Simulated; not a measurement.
# HfNiS4: what a guessed cell relaxes into, part 3 of 3

The task: take a trial cell of HfNiS4 to zero force and stress.

DFT PBE, scalar-relativistic, plane waves, PAW. The steps go on from the part before.

### 4 Final relaxation

The end of the coarse run is made exact in the group found at a tolerance of 0.06 Å and reduced to its primitive cell.

File input.yaml:

```yaml
crystal:
  lattice:
    - [0.0, 3.6353143889, 3.6353143889]
    - [3.6353143889, 0.0, 3.6353143889]
    - [3.6353143889, 3.6353143889, 0.0]
  atoms:
    - { symbol: Hf, position: [0.75, 0.75, 0.75] }
    - { symbol: Ni, position: [0.5, 0.5, 0.5], spin: 0.17 }
    - { symbol: S, position: [0.6241014246, 0.1252995251, 0.1252995251] }
    - { symbol: S, position: [0.1252995251, 0.1252995251, 0.1252995251] }
    - { symbol: S, position: [0.1252995251, 0.6241014246, 0.1252995251] }
    - { symbol: S, position: [0.1252995251, 0.1252995251, 0.6241014246] }
basis:
  ecutwfc: 420
kpoints:
  mp_grid: { grid: [10, 10, 10] }
hamiltonian:
  xc: pbe
scf:
  occupations: { method: gaussian, width: 0.1 }
output:
  forces: true
  stress: true
  eigenvalues: true
  populations: true
magnetization:
  spin_polarized: true
relax:
  adjacent_minimum: "off"
  f_tol: 0.01
  max_steps: 80
  cell: { stress_tol: 0.05 }
```

Launch:

```bash
> dft run input.yaml --threads 1 --pin off --max-ram 2560MiB --backend cpu --events-out ev --progress --plain --runs-dir out
```

Output:

```text
Warning: RAYON_NUM_THREADS=1 ignored (pool sized by the plan → 1); use --threads N
Engine: dft, aarch64-unknown-linux-gnu
Pseudopotentials: kind: paw
Pseudopotential: Hf, paw, valence charge 26, recommended cutoff 420 eV (normal), Hf.paw
Pseudopotential: Ni, paw, valence charge 18, recommended cutoff 420 eV (normal), Ni.paw
Pseudopotential: S, paw, valence charge 6, recommended cutoff 420 eV (normal), S.paw
Functional definition: PBE
  parameter kappa = 0.804
  parameter beta = 0.06672455060314922
  exchange = pbe_x(kappa = kappa, mu = beta*pi^2/3)
  correlation = pbe_c(beta = beta)
Crystal: 6 atoms, lattice volume = 96.085 Å³
Basis set: ecut = 420 eV, 1893 PW (Γ), exchange–correlation on 72×72×72 points (8 copies of the dense FFT grid, shifted against one another)
Bands: 41, of which v1, the nominal top of the filled ones, is band 34 counted from 1 (33 counted from 0)
Symmetry: 24 space group operations
Space group: F-43m (ITA 216), of the structure as read, at distance tolerance 4.6e-5 Å
Magnetic group: BNS 216.74 (UNI 1576), of the structure as read, at distance tolerance 4.6e-5 Å
k-points: 47 of 1000 (time reversal used)
Non-local potential: Hf, projectors of the file, l = 0: 3, l = 1: 2, l = 2: 2, l = 3: 3
Non-local potential: Ni, projectors of the file, l = 0: 3, l = 1: 2, l = 2: 3, l = 3: 1
Non-local potential: S, projectors of the file, l = 0: 2, l = 1: 2, l = 2: 2
PAW form: soft (Blöchl's): semilocal exchange-correlation on the pseudo side does not see the compensation charge
PAW one-centre angular grid: Hf, 590 points (default); XC on 64 Gauss nodes
PAW one-centre angular grid: Ni, 590 points (default); XC on 64 Gauss nodes
PAW one-centre angular grid: S, 110 points (default); XC on 64 Gauss nodes
Initial density: superposition of atomic densities (chi_scale 0.1, normalization cell, long waves kept (reshape's long-wave potential 0.00 eV rms))
Starting moments: Σ|m| = 0.17 μB on 1 of 6 sites
Initial wavefunctions: pseudopotential atomic-orbital guess
Functional: x = pbe(κ = 0.804, μ = 0.2195149727645171), c = pbe(β = 0.06672455060314922)
SCF iter   1: F=—  HF=-25168.444617 eV  |F-HF|=—  |Δ(HF+E_count)|=         —  Δρ=7.76e-2 (↑7.34e-2 ↓7.76e-2)  dr2=3.14e1  dr2_m=5.29e-3  M=0.199 μB ∫|m|=0.253 μB  β_m=0.30  ethr=3.10e-3  ⟨swp⟩=5.0  Hψ=13227  notcnv=0
Mixer restart at iter 1: flushing history
preconditioner: auto → Kerker (q_TF=auto, 2.576 Å⁻¹)  [metal: Δε(μ)=0.007 eV  Ē_g=9.505 eV  σ=0.100 eV  W_gap=0.04  n_scr=26 (ndim 8)  ℏωp=27.3 eV  f_vac=0.000  D(μ)=6.91/eV (n_scr^D=64)]
spin=Collinear: Kerker preconditioning applied to the charge; magnetization (m = ρ↑ − ρ↓) channel mixes plain (no charge-response kernel on spin).
SCF iter   2: F=—  HF=-25163.523217 eV  |F-HF|=—  |Δ(HF+E_count)|=    4.92e0  Δρ=2.92e-2 (↑2.92e-2 ↓2.76e-2)  dr2=3.00e0  dr2_m=1.11e-3  M=0.141 μB ∫|m|=0.243 μB  β_m=0.28  ethr=3.10e-3  ⟨swp⟩=3.2  Hψ=9591  notcnv=0  defer=90
SCF iter   3: F=—  HF=-25164.014139 eV  |F-HF|=—  |Δ(HF+E_count)|=   4.91e-1  Δρ=1.25e-2 (↑1.25e-2 ↓1.17e-2)  dr2=9.14e-1  dr2_m=1.05e-3  M=0.156 μB ∫|m|=0.253 μB  β_m=0.42  ethr=3.10e-3  ⟨swp⟩=2.0  Hψ=5883  notcnv=0  defer=147
SCF iter   4: F=—  HF=-25164.520864 eV  |F-HF|=—  |Δ(HF+E_count)|=   5.07e-1  Δρ=1.57e-2 (↑1.39e-2 ↓1.57e-2)  dr2=7.49e-1  dr2_m=9.00e-4  M=0.125 μB ∫|m|=0.236 μB  β_m=0.68  ethr=1.34e-3  ⟨swp⟩=2.4  Hψ=5913  notcnv=0  defer=149
SCF iter   5: F=—  HF=-25165.168098 eV  |F-HF|=—  |Δ(HF+E_count)|=   6.47e-1  Δρ=1.18e-2 (↑8.18e-3 ↓1.18e-2)  dr2=5.43e-1  dr2_m=3.79e-3  M=0.089 μB ∫|m|=0.193 μB  β_m=0.62  ethr=1.10e-3  ⟨swp⟩=2.7  Hψ=7418  notcnv=0  defer=137
SCF iter   6: F=—  HF=-25165.100035 eV  |F-HF|=—  |Δ(HF+E_count)|=   6.81e-2  Δρ=3.93e-3 (↑2.01e-3 ↓3.93e-3)  dr2=6.57e-2  dr2_m=2.35e-3  M=0.072 μB ∫|m|=0.170 μB  β_m=0.62  ethr=7.99e-4  ⟨swp⟩=2.1  Hψ=7350  notcnv=0  defer=121
SCF iter   7: F=—  HF=-25165.095121 eV  |F-HF|=—  |Δ(HF+E_count)|=         —  Δρ=3.84e-3 (↑3.22e-3 ↓3.84e-3)  dr2=7.28e-3  dr2_m=1.03e-2  M=0.026 μB ∫|m|=0.097 μB  β_m=0.62  ethr=9.66e-5  ⟨swp⟩=2.1  Hψ=4912  notcnv=0  defer=123
Mixer restart at iter 7: flushing history
SCF iter   8: F=—  HF=-25165.096053 eV  |F-HF|=—  |Δ(HF+E_count)|=   9.32e-4  Δρ=3.11e-3 (↑3.11e-3 ↓1.38e-3)  dr2=2.58e-3  dr2_m=3.97e-3  M=0.016 μB ∫|m|=0.072 μB  β_m=0.81  ethr=1.07e-5  ⟨swp⟩=2.0  Hψ=4524  notcnv=0  defer=123
SCF iter   9: F=—  HF=-25165.098786 eV  |F-HF|=—  |Δ(HF+E_count)|=   2.73e-3  Δρ=4.16e-3 (↑2.35e-3 ↓4.16e-3)  dr2=2.94e-2  dr2_m=7.39e-4  M=0.006 μB ∫|m|=0.042 μB  β_m=0.44  ethr=3.80e-6  ⟨swp⟩=2.3  Hψ=7499  notcnv=0  defer=124  recentre
SCF iter  10: F=—  HF=-25165.094981 eV  |F-HF|=—  |Δ(HF+E_count)|=   3.80e-3  Δρ=9.49e-4 (↑9.49e-4 ↓5.79e-4)  dr2=1.43e-4  dr2_m=4.92e-4  M=0.004 μB ∫|m|=0.036 μB  β_m=0.74  ethr=3.80e-6  ⟨swp⟩=2.0  Hψ=7679  notcnv=0  defer=123
SCF iter  11: F=—  HF=-25165.094999 eV  |F-HF|=—  |Δ(HF+E_count)|=   1.78e-5  Δρ=3.79e-4 (↑3.79e-4 ↓2.15e-4)  dr2=3.53e-4  dr2_m=7.37e-6  M=-0.000 μB ∫|m|=0.011 μB  β_m=0.87  ethr=2.10e-7  ⟨swp⟩=2.0  Hψ=7047  notcnv=0  defer=123
SCF iter  12: F=—  HF=-25165.095050 eV  |F-HF|=—  |Δ(HF+E_count)|=   5.14e-5  Δρ=2.33e-4 (↑2.33e-4 ↓1.07e-4)  dr2=1.10e-4  dr2_m=3.66e-6  M=0.000 μB ∫|m|=0.005 μB  β_m=0.81  ethr=2.10e-7  ⟨swp⟩=2.0  Hψ=4578  notcnv=0  defer=123
SCF iter  13: F=—  HF=-25165.095037 eV  |F-HF|=—  |Δ(HF+E_count)|=   1.31e-5  Δρ=8.97e-5 (↑4.41e-5 ↓8.97e-5)  dr2=1.25e-5  dr2_m=5.36e-7  M=-0.000 μB ∫|m|=0.002 μB  β_m=0.74  ethr=1.61e-7  ⟨swp⟩=2.0  Hψ=6110  notcnv=0  defer=123
SCF iter  14: F=—  HF=-25165.095037 eV  |F-HF|=—  |Δ(HF+E_count)|=   6.88e-7  Δρ=9.31e-5 (↑7.17e-5 ↓9.31e-5)  dr2=1.93e-5  dr2_m=1.08e-7  M=-0.000 μB ∫|m|=0.001 μB  β_m=0.74  ethr=1.84e-8  ⟨swp⟩=2.0  Hψ=5654  notcnv=0  defer=123
SCF iter  15: F=—  HF=-25165.095040 eV  |F-HF|=—  |Δ(HF+E_count)|=   3.02e-6  Δρ=7.95e-6 (↑3.73e-6 ↓7.95e-6)  dr2=7.54e-8  dr2_m=1.15e-8  M=-0.000 μB ∫|m|=0.000 μB  β_m=0.87  ethr=1.84e-8  ⟨swp⟩=2.0  Hψ=4548  notcnv=0  defer=123
SCF iter  16: F=—  HF=-25165.095040 eV  |F-HF|=—  |Δ(HF+E_count)|=   3.65e-8  Δρ=3.82e-6 (↑3.05e-6 ↓3.82e-6)  dr2=4.63e-8  dr2_m=2.58e-10  M=-0.000 μB ∫|m|=0.000 μB  β_m=0.94  ethr=1.11e-10  ⟨swp⟩=2.1  Hψ=6330  notcnv=0  defer=123
SCF iter  17: F=—  HF=-25165.095040 eV  |F-HF|=—  |Δ(HF+E_count)|=   1.45e-8  Δρ=7.17e-7 (↑5.69e-7 ↓7.17e-7)  dr2=4.33e-10  dr2_m=2.70e-10  M=-0.000 μB ∫|m|=0.000 μB  β_m=0.92  ethr=6.81e-11  ⟨swp⟩=2.0  Hψ=4662  notcnv=0  defer=123
SCF iter  18: F=-25165.095040 eV  HF=-25165.095040 eV  |F-HF|=6.40e-10  |Δ(HF+E_count)|=  2.76e-10  Δρ=4.07e-7 (↑4.07e-7 ↓4.03e-7)  dr2=7.17e-10  dr2_m=7.18e-14  M=-0.000 μB ∫|m|=0.000 μB  ethr=1.00e-12  ⟨swp⟩=6.3  Hψ=14629  notcnv=0
WARN: the starting moments were not kept: the SCF closed with an absolute magnetisation of 4.5e-7 μB, where they sum to 0.17 μB in size (1 site). That is at most 0.1 of that sum. Measured as dr2_m measures the in/out step, that magnetisation stands 4.9e-14 eV from none, at or under the dr2_threshold of 1.0e-7 eV: it is no larger than a step whose dr2_m would equal this threshold. The system may hold no moment; this SCF shows only that its start led to no more than that. To try another start: raise the starting moments (crystal.atoms[].spin, magnetization.per_species, magnetization.initial_magnetization, or on a non-collinear deck that types none of these the spinor_matrix: blocks that start its atoms; where the total moment is fixed, keep their sum and leave initial_magnetization as it is; typed ones take the place of any that the run laid by itself, positive ones on a crystal's lanthanoids without a Hubbard term where scf.initial_density.shell_occupations: [] is typed) or, if the notice of its spin-set hold's release reads "site moments contracting" or "site moments show no strong build", lengthen the hold (scf.mixing.spin_hold: { on: { confirm: 4 } }). Each may lead to a state that holds a moment. A second SCF, from the converged charge density, with the starting moments and any scf.initial_density.shell_occupations laid on it anew, would have followed, and was not run: the deck does not ask for one (magnetization.retry_lost_moments is false, the default). To let it run, set magnetization.retry_lost_moments: true and run the deck again, where that key's refused combinations let it; where memory then withholds it, that run's warning says so.
SCF 1 converged in 18 iterations: F = -25165.095040 eV  dr2 = 7.17e-10
relax step   1: F+E_penalty+E_count = -25165.09503968 eV  Δ(F+E_penalty+E_count) = +0.000e0 eV  max|allowed force component| = 9.303e-3 eV/Å  Δτ_max = 0.0000 Å  P = -1.297 GPa  Ω = 96.085 Å³  (18 SCF iters, dr2 threshold 1.00e-7 eV, accepted)
[... 18 lines left out ...]
relax step   2: F+E_penalty+E_count = -25165.10117473 eV  Δ(F+E_penalty+E_count) = -6.135e-3 eV  max|allowed force component| = 6.043e-3 eV/Å  Δτ_max = 0.0003 Å  P = -0.180 GPa  Ω = 94.809 Å³  energy of the carried Pulay correction = +1.805e-4 eV  (8 SCF iters, dr2 threshold 6.00e-7 eV, accepted)
[... 14 lines left out ...]
relax step   3: F+E_penalty+E_count = -25165.10132582 eV  Δ(F+E_penalty+E_count) = -1.511e-4 eV  max|allowed force component| = 1.332e-3 eV/Å  Δτ_max = 0.0004 Å  P = +0.005 GPa  Ω = 94.605 Å³  energy of the carried Pulay correction = +2.095e-4 eV  (8 SCF iters, dr2 threshold 8.13e-8 eV, accepted)
[... 17 lines left out ...]
relax step   4: F+E_penalty+E_count = -25165.10110947 eV  Δ(F+E_penalty+E_count) = +2.164e-4 eV  max|allowed force component| = 1.334e-3 eV/Å  Δτ_max = 0.0000 Å  P = +0.006 GPa  Ω = 94.605 Å³  stress off target by 5.91e-3 GPa  SCF on the basis re-selected at this cell (its energy is not comparable with the rows above)  (11 SCF iters)
basis re-selected at this cell: Δ(F+E_penalty+E_count) = +2.164e-4 eV, ΔP = +0.001 GPa vs the last step (what re-selecting the basis moved, of the pressure what is left beyond the Pulay correction that the steps carried, after the strain that the cell walked since its last selection, with what the two solves' SCF thresholds leave and, on support functions, any second-order correction that the steps lacked; it is no measure of the basis error at this ecutwfc). This SCF's stress stands 5.91e-3 GPa from its target on what of the cell is left free (relax.cell.stress_tol is 5.00e-2 GPa) and its largest allowed force component is 1.33e-3 eV/Å (relax.f_tol is 1.00e-2 eV/Å): within both
SCF converged after 11 iterations
Magnetization: 0.0000 μB (34.0000 up, 34.0000 down)
Absolute magnetization: 0.0000 μB (∫|ρ↑−ρ↓|, with the PAW one-centre terms)
Spin contamination: 0.0000 ħ² per cell (⟨S²⟩ above its minimum at these occupations)
Per-site moments (μB) at R_I (Å): [(-3.830980918396688e-9, 1.2372780234177414), (8.707594288346912e-9, 1.2366430525652226), (3.0556076191044063e-10, 1.0519040988914117), (3.055607434687649e-10, 1.0519040988914117), (3.0556100532250925e-10, 1.0519040988914117), (3.0556058103563103e-10, 1.0519040988914117)]
Free energy (F): -25165.101109 eV
Harris-Foulkes:  -25165.101109 eV  (|F-HF|=4.37e-11)
Internal energy: -25165.076463 eV  (E = F + TS)
E sigma→0 (E₀):  -25165.088786 eV
Entropy (-TS):   -0.024646 eV (-4.108 meV/atom)
Fermi energy:    13.915040 eV
--- Per-component energies (eV) ---
  E_band       = -356.076540
  E_kinetic    = 1127.886167
  E_local      = -11063.866870  (includes V_loc(G=0)·N_el)
  E_nonlocal   = -480.129789
  E_hartree    = 4956.981221
  E_xc         = -768.934381
  E_vxc        = -720.077411  (∫ρ·V_xc dr)
  E_paw        = -10965.098899  (= ΣΔE_a)
  E_vpaw       = 866.147848  (= ΣTr[D̂ρ^β])
  E_aug_tail   = 0.000524  (compensation charges beyond the density's cutoff)
  E_ewald      = -7971.914437
  E_smearing   = -0.024646  (= −TS)
  E_closure    = 0.000000  (closes the sum)
  Σ components = -25165.101109   (vs F -25165.101109, Δ=0.00e0)
--- Forces (eV/Å), atoms counted from 1 ---
  atom   1  Hf    -0.00000000     0.00000000    -0.00000000
  atom   2  Ni     0.00000000     0.00000000    -0.00000000
  atom   3  S      0.00133428    -0.00133428    -0.00133428
  atom   4  S      0.00133428     0.00133428     0.00133428
  atom   5  S     -0.00133428     0.00133428    -0.00133428
  atom   6  S     -0.00133428    -0.00133428     0.00133428
  max |Σ_I F_I| component: 1.56e-16 eV/Å
--- Stress (GPa, compression-positive) ---
        0.005914       0.000000       0.000000
        0.000000       0.005914       0.000000
        0.000000       0.000000       0.005914
  P = ⅓ Tr σ = 0.0059 GPa (0.059 kbar)
--- Band table (eV; the first three rows and the last of 94) ---
  k-point 0 ↑: bands = ["-88.3602", "-49.6827", "-48.7934", "-48.7934", "-48.7934", "-18.2518", "-18.2518", "-18.2518", "-3.8348", "0.3112", "0.3112", "0.3112", "0.3350", "0.3350", "0.3350", "0.3417", "1.5092", "1.5092", "1.5092", "4.0451", "6.6591", "6.6591", "6.6591", "7.9450", "7.9450", "11.2914", "12.8596", "12.8596", "12.8596", "13.3953", "13.3953", "14.9632", "14.9632", "14.9632", "15.0247", "15.0247", "15.0247", "16.4230", "16.4230", "16.4230", "16.9034"]
[... 3 lines left out ...]
--- Relaxed structure (3 steps of the walk, 3 accepted, 1 SCFs on fresh bases) ---
  F+E_penalty+E_count = -25165.10110947 eV   max|allowed force component| = 1.334e-3 eV/Å   (the final SCF, on the basis selected at the relaxed cell)
  cell:  # Å, volume = 94.6053 Å³
    - [-1.324796728552853e-33, 3.616555072845712, 3.616555072845712]
    - [3.616555072845712, -2.5476860164477963e-35, 3.616555072845712]
    - [3.616555072845712, 3.616555072845712, -3.6941447238493026e-33]
  atoms:
    - { symbol: Hf, position: [0.7500000000000001, 0.7500000000000001, 0.7500000000000001] }
    - { symbol: Ni, position: [0.5, 0.5, 0.5] }
    - { symbol: S, position: [0.6239412514757743, 0.12535291617474195, 0.12535291617474198] }
    - { symbol: S, position: [0.12535291617474195, 0.12535291617474195, 0.12535291617474195] }
    - { symbol: S, position: [0.12535291617474195, 0.6239412514757743, 0.12535291617474198] }
    - { symbol: S, position: [0.12535291617474195, 0.12535291617474195, 0.6239412514757743] }
--- Löwdin populations: 6 sites ---
  site symbol       q [e]    m [muB]
     0     Hf     25.5363    -0.0000
     1     Ni     17.7643     0.0000
     2      S      5.9938     0.0000
     3      S      5.9938     0.0000
     4      S      5.9938     0.0000
     5      S      5.9938     0.0000
  spilling = 0.010648 (of n_electrons = 68.000000)
```

Run time: 4 min. Hardware: 1 thread of Arm Neoverse V1, shared host; peak memory 0.56 GiB.

Relaxation path:

```
step  energy from step 1 (eV/cell)  largest force component (eV/Å)  pressure (GPa)  volume (Å³)
   1                        0.0000                          0.0093           -1.30        96.09
   2                       -0.0061                          0.0060           -0.18        94.81
   3                       -0.0063                          0.0013            0.00        94.61
   4                       -0.0061                          0.0013            0.01        94.61
```

Step 1 is the start. Step 4 repeats the geometry before it on a plane-wave basis chosen anew for that cell, so its energy need not be comparable with the rows above.

Lengths and angles in the start's conventional setting:

|  | before | after | change |
| --- | --- | --- | --- |
| a (Å) | 7.271 | 7.233 | -0.5 % |
| b (Å) | 7.271 | 7.233 | -0.5 % |
| c (Å) | 7.271 | 7.233 | -0.5 % |
| volume (Å³/atom) | 16.01 | 15.77 | -1.5 % |
| shortest distance (Å) | 2.564 | 2.550 | -0.6 % |
| space group (0.01 Å) | F-43m | F-43m | same |

The run keeps the 24 symmetry operations of the start, so it could not have lowered the symmetry.

Site by site:

```
atom  Löwdin electrons
 Hf1             25.54
 Ni2             17.76
  S3              5.99
  S4              5.99
  S5              5.99
  S6              5.99
```

The Löwdin counts miss 0.72 of the 68 electrons, which the atomic orbitals do not span, so they are no charges.

### 5 What came out

What follows sums up all 3 parts. Changes of volume or cell count from the first structure of part 1.

```
                              quantity                                                                      value
symmetry at the end (tolerance 0.05 Å)                                                space group F-43m (No. 216)
                     conventional cell  a = 7.233 Å, b = 7.233 Å, c = 7.233 Å, α = 90.00°, β = 90.00°, γ = 90.00°
                                volume                                                              15.77 Å³/atom
              energy over the elements                                                              +0.71 eV/atom
                       gap on the mesh                                                               none (metal)
```

The space group F-43m (No. 216) is kept, and the volume per atom shrinks by 28.9 % from the first guess. With a positive formation energy it can't be a ground state. No finished test with a distortion of lower symmetry is shown, so the end may be a saddle point. The runs treat Hf without spin-orbit coupling. With one magnetic atom in the cell only ferromagnetic order fits, and no U was applied, so an antiferromagnetic state was not tested. Without a U such compounds often come out metallic though many are antiferromagnetic insulators. Other magnetic orders were not searched.
